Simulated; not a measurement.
# Li3Sb: how well frozen cores do, part 2 of 2

The same cell of Li3Sb is computed with LAPW, all electrons, frozen-core PAW and datasets made for this crystal, to set the results side by side.

DFT PBE; a database cell (COD). «Crystal datasets» are all-electron PAW datasets made for this crystal. Earlier steps stand in the parts before.

### Step 4. Datasets made for this crystal

File input.yaml:

```yaml
crystal:
  lattice:
    - [0.0, 3.2795, 3.2795]
    - [3.2795, 0.0, 3.2795]
    - [3.2795, 3.2795, 0.0]
  atoms:
    - { symbol: Li, position: [0.5, 0.5, 0.5] }
    - { symbol: Li, position: [0.25, 0.25, 0.25] }
    - { symbol: Li, position: [0.75, 0.75, 0.75] }
    - { symbol: Sb, position: [0.0, 0.0, 0.0] }
kpoints:
  mp_grid: { grid: [11, 11, 11] }
  band_path:
    path:
      - [0.0, 0.0, 0.0]
      - [0.5, 0.0, 0.5]
      - [0.625, 0.25, 0.625]
      - [0.375, 0.375, 0.75]
      - [0.0, 0.0, 0.0]
      - [0.5, 0.5, 0.5]
      - [0.5, 0.25, 0.75]
      - [0.5, 0.0, 0.5]
    npoints: 8
scf:
  occupations: { method: fermi_dirac, width: 0.08 }
hamiltonian:
  xc: pbe
  pseudopotentials: { kind: all_electron, datasets: crystal }
output:
  forces: true
  stress: true
  eigenvalues: true
  efg: { contact_densities: true }
```

On the command line:

```sh
$ dft run input.yaml --threads 1 --pin off --max-ram 3072MiB --backend cpu --events-out ev --progress --plain --runs-dir out
```

Standard output:

```text
hamiltonian.pseudopotentials.datasets: crystal makes datasets for this crystal and solves the spheres of its atoms anew in each pass: cutoff 140.0 eV, the density's 980.0 eV; for an error of 0.50 meV an atom under PBE, 2.0 meV for the cell; an energy difference from a run of another recipe may be off by several times the error for the cell, under r2SCAN by more, where some 0.1 meV an atom stays at smaller errors; Li in spheres of 1.376 Å, 1 of its electrons in bands, 2 on its site; Sb in spheres of 1.376 Å, 5 of its electrons in bands, 10 on its site; only band paths and densities of states list, in semicore columns, the levels of the semicore shells that are solved separately: 1s of Li, 4d of Sb
Sb: output.efg is read without spin–orbit coupling, which moves field gradients at and beside such atoms by some per cent and up to a factor of two; PAW files take it under magnetization.noncollinear and magnetization.spin_orbit
Engine: dft
Pseudopotentials: kind: all_electron
Pseudopotential: Li, paw, valence charge 3, recommended cutoff 140 eV (normal), Koelling and Harmon's equation, gaussian nucleus
Pseudopotential: Sb, paw, valence charge 15, recommended cutoff 140 eV (normal), Koelling and Harmon's equation, gaussian nucleus
Functional definition: PBE
  parameter kappa = 0.804
  parameter beta = 0.06672455060314922
  exchange = pbe_x(kappa = kappa, mu = beta*pi^2/3)
  correlation = pbe_c(beta = beta)
Crystal: 4 atoms, lattice volume = 70.543 Å³
Basis set: ecut = 140 eV, 283 PW (Γ), exchange–correlation on 48×48×48 points (8 copies of the dense FFT grid, shifted against one another)
Bands: 8, of which v1, the nominal top of the filled ones, is band 4 counted from 1 (3 counted from 0)
Symmetry: 48 space group operations
Space group: Fm-3m (ITA 225), of the structure as read, at distance tolerance 4.1e-5 Å
k-points: 56 of 1331
Non-local potential: Li, projectors of the file, l = 0: 1, l = 1: 1
Non-local potential: Sb, projectors of the file, l = 0: 1, l = 1: 1
PAW form: soft (Blöchl's): semilocal exchange-correlation on the pseudo side does not see the compensation charge
PAW one-centre angular grid: Li, 110 points (default); XC on its mesh's 2121 points in the sphere
PAW one-centre angular grid: Sb, 110 points (default); XC on its mesh's 1863 points in the sphere
Initial density: superposition of atomic densities (neutral atoms: chi_scale 0, normalization atom)
Initial wavefunctions: pseudopotential atomic-orbital guess
Functional: x = pbe(κ = 0.804, μ = 0.2195149727645171), c = pbe(β = 0.06672455060314922)
iter 1 solved again at ethr=2.60e-3 eV; its pass at ethr=1.00e-1 eV (dr2=2.08e-1 eV) is discarded
SCF iter   1: F=—  HF=-176984.762419 eV  |F-HF|=—  |Δ(HF+E_count)|=         —  Δρ=1.48e-2  dr2=2.30e-1  ethr=2.60e-3  ⟨swp⟩=4.6  Hψ=3485  notcnv=1
preconditioner: auto → none  [insulator: Δε(μ)=0.870 eV  Ē_g=7.494 eV  σ=0.080 eV  W_gap=0.99  n_scr=8 (ndim 8)  ℏωp=12.5 eV  f_vac=0.000  D(μ)=0.00/eV (n_scr^D=0)  ε∞_Penn≈3.8]
SCF iter   2: F=—  HF=-176984.810073 eV  |F-HF|=—  |Δ(HF+E_count)|=   4.77e-2  Δρ=6.63e-3  dr2=3.57e-2  ethr=2.60e-3  ⟨swp⟩=2.8  Hψ=944  notcnv=0  defer=5
iter 3 solved again at ethr=2.56e-5 eV; its pass at ethr=4.47e-4 eV (dr2=2.05e-3 eV) is discarded
SCF iter   3: F=—  HF=-176984.824143 eV  |F-HF|=—  |Δ(HF+E_count)|=   1.41e-2  Δρ=1.10e-3  dr2=2.14e-3  ethr=2.56e-5  ⟨swp⟩=2.1  Hψ=2332  notcnv=0  defer=4
SCF iter   4: F=—  HF=-176984.823507 eV  |F-HF|=—  |Δ(HF+E_count)|=   6.35e-4  Δρ=4.07e-4  dr2=2.28e-4  ethr=2.56e-5  ⟨swp⟩=3.1  Hψ=910  notcnv=0  defer=3
SCF iter   5: F=—  HF=-176984.823430 eV  |F-HF|=—  |Δ(HF+E_count)|=   7.77e-5  Δρ=1.23e-4  dr2=1.11e-5  ethr=2.85e-6  ⟨swp⟩=2.9  Hψ=747  notcnv=0  defer=3
SCF iter   6: F=—  HF=-176984.823424 eV  |F-HF|=—  |Δ(HF+E_count)|=   5.64e-6  Δρ=1.59e-5  dr2=1.10e-7  ethr=1.39e-7  ⟨swp⟩=2.8  Hψ=748  notcnv=0  defer=1
SCF iter   7: F=-176984.823424 eV  HF=-176984.823424 eV  |F-HF|=2.09e-8  |Δ(HF+E_count)|=   1.36e-7  Δρ=5.48e-6  dr2=2.96e-8  ethr=1.37e-9  ⟨swp⟩=3.1  Hψ=871  notcnv=0  defer=1
SCF 1 converged in 7 iterations: F = -176984.823421 eV  dr2 = 2.96e-8
  Residual-converged pass: ⟨swp⟩=3.2  Hψ=850  notcnv=0  max |occ|·‖R‖ = 6.6e-6 eV (tolerance 6.7e-6 eV)  dr2=3.01e-8  dr2_onsite=1.63e-8  max |Δocc| = 2.4e-8
NSCF: frozen V_eff on 57 k-points
SCF converged after 7 iterations
Free energy (F): -176984.823421 eV
Harris-Foulkes:  -176984.823421 eV  (|F-HF|=2.09e-8)
Internal energy: -176984.823188 eV  (E = F + TS)
E sigma→0 (E₀):  -176984.823304 eV
Entropy (-TS):   -0.000233 eV (-0.058 meV/atom)
Past the cutoff: the bands carry plane waves up to 1.75 times it, of which those up to 1.5 times it add -0.000013 eV an atom, each by itself; the spheres take 0.000025 eV an atom off the energy for waves past 1.75 times it
By the cutoff:   a pressure is off by up to 0.006 GPa (1.2 times the spheres' own share and the shells' term, over an atom's volume, and 0.004 GPa: a bound that held against runs at twice the plane waves)
Past the cutoffs: a stress includes 0.0021 GPa for waves and charges beyond them, in addition to the slope of what the spheres take
In the spheres:  the bands' charges fall short by 3.4e-7 e at most (sound up to 1e-3), those of shells solved beside the bands by 6.6e-7 e (sound up to 5e-4)
Fermi energy:    6.968635 eV
--- Per-component energies (eV) ---
  The terms above E_closure are by the made datasets' own strengths, without shells solved beside the bands.
--- Forces (eV/Å), atoms counted from 1 ---
  atom   1  Li     0.00000000    -0.00000000     0.00000000
  atom   2  Li    -0.00000000    -0.00000000    -0.00000000
  atom   3  Li     0.00000000    -0.00000000     0.00000000
  atom   4  Sb    -0.00000000     0.00000000    -0.00000000
  max |Σ_I F_I| component: 6.07e-18 eV/Å
--- Stress (GPa, compression-positive) ---
       -0.129590       0.000000       0.000000
       -0.000000      -0.129590      -0.000000
        0.000000      -0.000000      -0.129590
  P = ⅓ Tr σ = -0.1296 GPa (-1.296 kbar)
  It holds what live shells' own plane waves past their cutoff add
--- PAW observables at the nuclei: V_zz in 10²¹ V/m², potentials from the cell's mean, atoms counted from 1 ---
  atom   1  Li V_zz =    -0.000000   η = 0.0000   by run symmetry: forbidden
            electrostatic potential = -166.402126 V   contact ρ = 94.396602 e/Å³
  atom   2  Li V_zz =    -0.000000   η = 0.0000   by run symmetry: forbidden
            electrostatic potential = -167.400787 V   contact ρ = 94.522163 e/Å³
  atom   3  Li V_zz =    -0.000000   η = 0.0000   by run symmetry: forbidden
            electrostatic potential = -167.400787 V   contact ρ = 94.522163 e/Å³
  atom   4  Sb V_zz =    -0.000000   η = 0.0000   by run symmetry: forbidden
            electrostatic potential = -8404.991985 V   contact ρ = 1349931.820203 e/Å³
--- Band table (eV; the first three rows and the last of 56) ---
  k-point 0: bands = ["-2.7378", "6.5440", "6.5440", "6.5440", "8.8098", "9.5315"]
  k-point 1: bands = ["-2.6949", "5.9354", "6.4646", "6.4646", "9.0094", "9.6829"]
  k-point 2: bands = ["-2.5730", "4.8951", "6.2876", "6.2876", "9.0191", "9.7880"]
  k-point 55: bands = ["-1.8026", "3.6547", "3.6583", "4.2682", "9.1478", "10.1256"]
```

Run time: 9.6 s. Hardware: 1 thread of Arm Neoverse V2, shared host; peak memory 0.47 GiB.

In short: pressure -0.13 GPa; gap 0.71 eV, indirect from K–Γ to X.

| atom | contact density (e/Å³) |
| --- | --- |
| Li1 | 94.3966 |
| Li2 | 94.52216 |
| Sb4 | 1349932 |

### Step 5. The methods compared

Highest filled and lowest empty level at the labelled points (eV from each run's valence-band top):

```csv
point,LAPW top,LAPW bottom,PAW top,PAW bottom,crystal datasets top,crystal datasets bottom
Γ,-0.01,2.26,-0.01,2.26,-0.01,2.26
X,-2.15,0.71,-2.15,0.71,-2.15,0.71
U,-1.77,1.51,-1.77,1.51,-1.77,1.51
K,-1.77,1.51,-1.77,1.51,-1.77,1.51
Γ,-0.01,2.26,-0.01,2.26,-0.01,2.26
L,-0.65,2.23,-0.65,2.23,-0.65,2.23
W,-2.49,2.86,-2.49,2.86,-2.48,2.86
X,-2.15,0.71,-2.15,0.71,-2.15,0.71
```

```
          method  pressure (GPa)  gap (eV)  SCF cycles, all passes
            LAPW           -0.13      0.71                       6
             PAW           -0.13      0.71                       6
crystal datasets           -0.13      0.71                       7
```

### Step 6. Results

This closing draws on all 2 parts.

| quantity | value |
| --- | --- |
| pressure | LAPW -0.13, PAW -0.13, crystal datasets -0.13 GPa |
| gap (LAPW) | 0.71 eV, indirect from K–Γ to X |
| Bader charges (PAW) | Li1 +0.85, Li2 +0.83, Sb4 -2.51 e |
| highest ELF (PAW) | 0.70, 1.40 Å from Li |

In words: The pressure is within half a GPa of zero, so the volume is close to equilibrium at this level. A gap opens: 0.71 eV, indirect from K–Γ to X. Spin-orbit coupling is left out, though the cell holds Sb; it can shift such gaps by tenths of an eV. Sb 5p states make 96 % of the projected weight in the top eV of the valence band. The projection holds only the free atom's occupied shells (Li 2s, Sb 5s, Sb 5p in this range). PAW lies less than 0.01 GPa from LAPW in pressure and less than 0.01 eV in the gap.
